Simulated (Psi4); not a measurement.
**HBr (hydrogen bromide): BHLYP/cc-pVTZ**

What is the vertical singlet–triplet gap of HBr (hydrogen bromide) at BHLYP/cc-pVTZ? 

Program for the calculation: Psi4 1.11.

**The experiment to reproduce.**

NIST CCCBDB quotes, for the gas: dipole moment 0.83 D.

How close the calculation comes is told below.

## Step 1: The molecule

HBr: 2 atoms, total charge 0, spin state singlet. SMILES: `Br`. The coordinates come from a PBE0-D4/def2-TZVP relaxation.

Bond lengths: Br1–H2 1.420 Å.

## Step 2: A single-point energy at BHLYP/cc-pVTZ

brh.xyz reads:

```xyz
2
BrH
Br    -0.603220     0.217960    -0.305050
H      0.603220    -0.217960     0.305050
```

run.py reads:

```python
import psi4

psi4.set_memory('2200 MB')
psi4.set_num_threads(1)
psi4.set_output_file('run.log', False)

with open('brh.xyz') as f:
    atoms = ''.join(f.readlines()[2:])
mol = psi4.geometry('0 1\n' + atoms + 'symmetry c1')

options = {'basis': 'cc-pVTZ', 'puream': True, 'e_convergence': 1e-09, 'd_convergence': 1e-08, 'scf_type': 'pk', 'dft_radial_points': 99, 'dft_spherical_points': 590}
psi4.set_options(options)

e, wfn = psi4.energy("BHHLYP", return_wfn=True)
psi4.oeprop(wfn, "WIBERG_LOWDIN_INDICES", "QUADRUPOLE", "DIPOLE")
print(f'total energy {e:.8f} hartree = {e * 27.211386:.5f} eV')
for k, v in sorted(psi4.core.scalar_variables().items()):
    print(f'{k:45s} {v:18.10f}')
```

The run is started by

```sh
$ python run.py
```

run.log:

```text
[...]
  Running in c1 symmetry.
[...]
  Nuclear repulsion =   13.038750007487819
[...]
  Multiplicity = 1
[...]
  Nalpha       = 18
  Nbeta        = 18
[...]
    Number of basis functions: 57
[...]
   @RKS iter   1: -2574.56095885839932   -1.37518e+00   1.90580e-02 DIIS/ADIIS
[...]
   @RKS iter   9: -2574.79537275069333   -4.09273e-12   2.12350e-09 DIIS
[...]
    Orbital Energies [Eh]
    ---------------------
    Doubly Occupied:
       1A   -485.612019     2A    -63.530831     3A    -57.171402
       4A    -57.168858     5A    -57.168858     6A     -9.147852
       7A     -6.894534     8A     -6.884926     9A     -6.884926
      10A     -2.869797    11A     -2.866021    12A     -2.866021
      13A     -2.857342    14A     -2.857342    15A     -0.896010
      16A     -0.505625    17A     -0.364882    18A     -0.364882
[...]
  @RKS Final Energy: -2574.79537275069333
   => Energetics <=
    Nuclear Repulsion Energy =             13.0387500074878186
    One-Electron Energy =               -3608.8878648723521110
    Two-Electron Energy =                1067.7752074029901905
    DFT Exchange-Correlation Energy =     -46.7214652888190045
    Empirical Dispersion Energy =           0.0000000000000000
    VV10 Nonlocal Energy =                  0.0000000000000000
    Total Energy =                      -2574.7953727506933319
[...]
 Multipole Moments:
 ------------------------------------------------------------------------------------
     Multipole            Electronic (a.u.)      Nuclear  (a.u.)        Total (a.u.)
 ------------------------------------------------------------------------------------
 L = 1.  Multiply by 2.5417464519 to convert [e a0] to [Debye]
 Dipole X            :         -0.0000000            0.0000000           -0.0000000
 Dipole Y            :         -0.0000000           -0.0000000           -0.0000000
 Dipole Z            :         -1.0851343            1.4657917            0.3806574
 Magnitude           :                                                    0.3806574
 L = 2.  Multiply by 1.3450342976 to convert [e a0^2] to [Debye ang]
 Quadrupole XX       :        -14.8104200            0.0000000          -14.8104200
 Quadrupole XY       :          0.0000000           -0.0000000            0.0000000
[...]
```

On the terminal:

```text
total energy -2574.79537275 hartree = -70063.75076 eV
CURRENT ENERGY                                  -2574.7953727507
CURRENT REFERENCE ENERGY                        -2574.7953727507
DD SOLVATION ENERGY                                 0.0000000000
DFT FUNCTIONAL TOTAL ENERGY                     -2574.7953727507
DFT TOTAL ENERGY                                -2574.7953727507
DFT VV10 ENERGY                                     0.0000000000
DFT XC ENERGY                                     -46.7214652888
GRID ELECTRONS ALPHA                               17.9999999992
GRID ELECTRONS BETA                                17.9999999992
GRID ELECTRONS TOTAL                               35.9999999984
NUCLEAR REPULSION ENERGY                           13.0387500075
ONE-ELECTRON ENERGY                             -3608.8878648724
PCM POLARIZATION ENERGY                             0.0000000000
PE ENERGY                                           0.0000000000
SCF ITERATION ENERGY                            -2574.7953727507
SCF ITERATIONS                                      9.0000000000
SCF TOTAL ENERGY                                -2574.7953727507
TWO-ELECTRON ENERGY                              1067.7752074030
XC GRID RADIAL POINTS                              99.0000000000
XC GRID SPHERICAL POINTS                          590.0000000000
XC GRID TOTAL POINTS                           109098.0000000000
```

Wall time 23 s (1 thread of Intel Xeon at 2.70GHz, shared host); peak memory 1.2 GiB.

## Step 3: The triplet

job.json reads:

```json
{
 "schema_name": "qcschema_input",
 "schema_version": 1,
 "molecule": {
  "schema_name": "qcschema_molecule",
  "schema_version": 2,
  "symbols": ["Br", "H"],
  "geometry": [-1.13992059, 0.41188471, -0.57646095, 1.13992059, -0.41188471, 0.57646095],
  "molecular_charge": 0,
  "molecular_multiplicity": 3,
  "fix_symmetry": "c1",
  "fix_com": true,
  "fix_orientation": true
 },
 "driver": "energy",
 "model": {
  "method": "bhhlyp",
  "basis": "cc-pVTZ"
 },
 "keywords": {
  "reference": "uks",
  "puream": true,
  "e_convergence": 1e-09,
  "d_convergence": 1e-08,
  "scf_type": "pk",
  "dft_radial_points": 99,
  "dft_spherical_points": 590,
  "maxiter": 100,
  "scf_properties": ["MULLIKEN_CHARGES", "LOWDIN_CHARGES", "QUADRUPOLE"]
 }
}
```

The run is started by

```sh
$ psi4 --qcschema job.json -n 1 --memory 2200MB
```

stdout:

```text
[...]
  Running in c1 symmetry.
[...]
  Nuclear repulsion =   13.038750043586015
[...]
  Multiplicity = 3
[...]
  Nalpha       = 19
  Nbeta        = 17
[...]
    Number of basis functions: 57
[...]
   @UKS iter   1: -2574.40633233860490   -1.22056e+00   1.72535e-02 DIIS/ADIIS
[...]
   @UKS iter  10: -2574.56410244312247   -1.86446e-11   9.99191e-09 DIIS
[...]
   @S^2 Observed:                2.005128478E+00
[...]
    Orbital Energies [Eh]
    ---------------------
    Alpha Occupied:
       1A   -485.686144     2A    -63.603240     3A    -57.247108
       4A    -57.241824     5A    -57.239577     6A     -9.223564
       7A     -6.976517     8A     -6.960690     9A     -6.954474
      10A     -2.947813    11A     -2.944160    12A     -2.939563
      13A     -2.929104    14A     -2.928280    15A     -0.979734
      16A     -0.557489    17A     -0.479384    18A     -0.426140
      19A     -0.136987
    Alpha Virtual:
      20A      0.193782    21A      0.246054    22A      0.253502
      23A      0.264471    24A      0.319249    25A      0.346556
[...]
  @UKS Final Energy: -2574.56410244312247
   => Energetics <=
    Nuclear Repulsion Energy =             13.0387500435860151
    One-Electron Energy =               -3606.3274948070002210
    Two-Electron Energy =                1065.4368137963019763
    DFT Exchange-Correlation Energy =     -46.7121714760099636
    Empirical Dispersion Energy =           0.0000000000000000
    VV10 Nonlocal Energy =                  0.0000000000000000
    Total Energy =                      -2574.5641024431224650
[...]
 Multipole Moments:
 ------------------------------------------------------------------------------------
     Multipole            Electronic (a.u.)      Nuclear  (a.u.)        Total (a.u.)
 ------------------------------------------------------------------------------------
 L = 1.  Multiply by 2.5417464519 to convert [e a0] to [Debye]
 Dipole X            :         38.3068280          -38.7573001           -0.4504721
 Dipole Y            :        -13.8413122           14.0040801            0.1627680
 Dipole Z            :         19.3718674          -19.5996723           -0.2278049
 Magnitude           :                                                    0.5303900
 L = 2.  Multiply by 1.3450342976 to convert [e a0^2] to [Debye ang]
 Quadrupole XX       :        -63.2133656           46.7790823          -16.4342833
 Quadrupole XY       :         17.6409710          -16.9025710            0.7383999
[...]
  Mulliken Charges: (a.u.)
   Center  Symbol    Alpha    Beta     Spin     Total
       1    BR    17.86818 16.71569  1.15249  0.41613
       2     H     1.13182  0.28431  0.84751 -0.41613
   Total alpha = 19.00000, Total beta = 17.00000, Total charge = -0.00000
  Lowdin Charges: (a.u.)
   Center  Symbol    Alpha    Beta     Spin     Total
       1    BR    17.91087 16.53255  1.37832  0.55658
       2     H     1.08913  0.46745  0.62168 -0.55658
  Total alpha = 19.00000, Total beta = 17.00000, Total charge =  0.00000
[...]
```

The result, in JSON:

```text
{
 "driver": "energy",
 "model": {
  "method": "bhhlyp",
  "basis": "cc-pVTZ"
 },
 "success": true,
 "return_result": -2574.5641024431225,
 "properties": {
  "calcinfo_nbasis": 57,
  "calcinfo_nmo": 57,
  "calcinfo_nalpha": 19,
  "calcinfo_nbeta": 17,
  "calcinfo_natom": 2,
  "nuclear_repulsion_energy": 13.038750043586015,
  "return_energy": -2574.5641024431225,
  "scf_one_electron_energy": -3606.327494807,
  "scf_two_electron_energy": 1065.436813796302,
  "scf_xc_energy": -46.712171476009964,
  "scf_dipole_moment": [-0.45047205805614254, 0.16276796350839007, -0.22780494783023642],
  "scf_total_energy": -2574.5641024431225,
  "scf_iterations": 10
 }
}
```

Run time: 25 s. Hardware: 1 thread of Intel Xeon at 2.70GHz, shared host; peak memory 1.2 GiB.

## Step 4: What came out

At BHLYP/cc-pVTZ:

| quantity | value |
| --- | --- |
| singlet: total energy | -2574.79537 Eh |
| singlet: dipole moment | 0.97 D |
| singlet: HOMO energy | -9.93 eV |
| singlet: LUMO energy | 0.63 eV |
| singlet: HOMO–LUMO gap | 10.55 eV |
| triplet: total energy | -2574.56410 Eh |
| triplet: dipole moment | 1.35 D |
| triplet: HOMO energy (highest over α and β) | -3.73 eV |
| triplet: ⟨S²⟩ | 2.005 |
| vertical energy of the triplet above the singlet | 6.293 eV |

What this shows: At this shape the triplet lies 6.29 eV (607 kJ/mol) above the singlet. At BHLYP/cc-pVTZ: Experiment gives 0.83 D for the dipole moment (NIST CCCBDB), so the computed value is 0.14 D (17 %) too high.
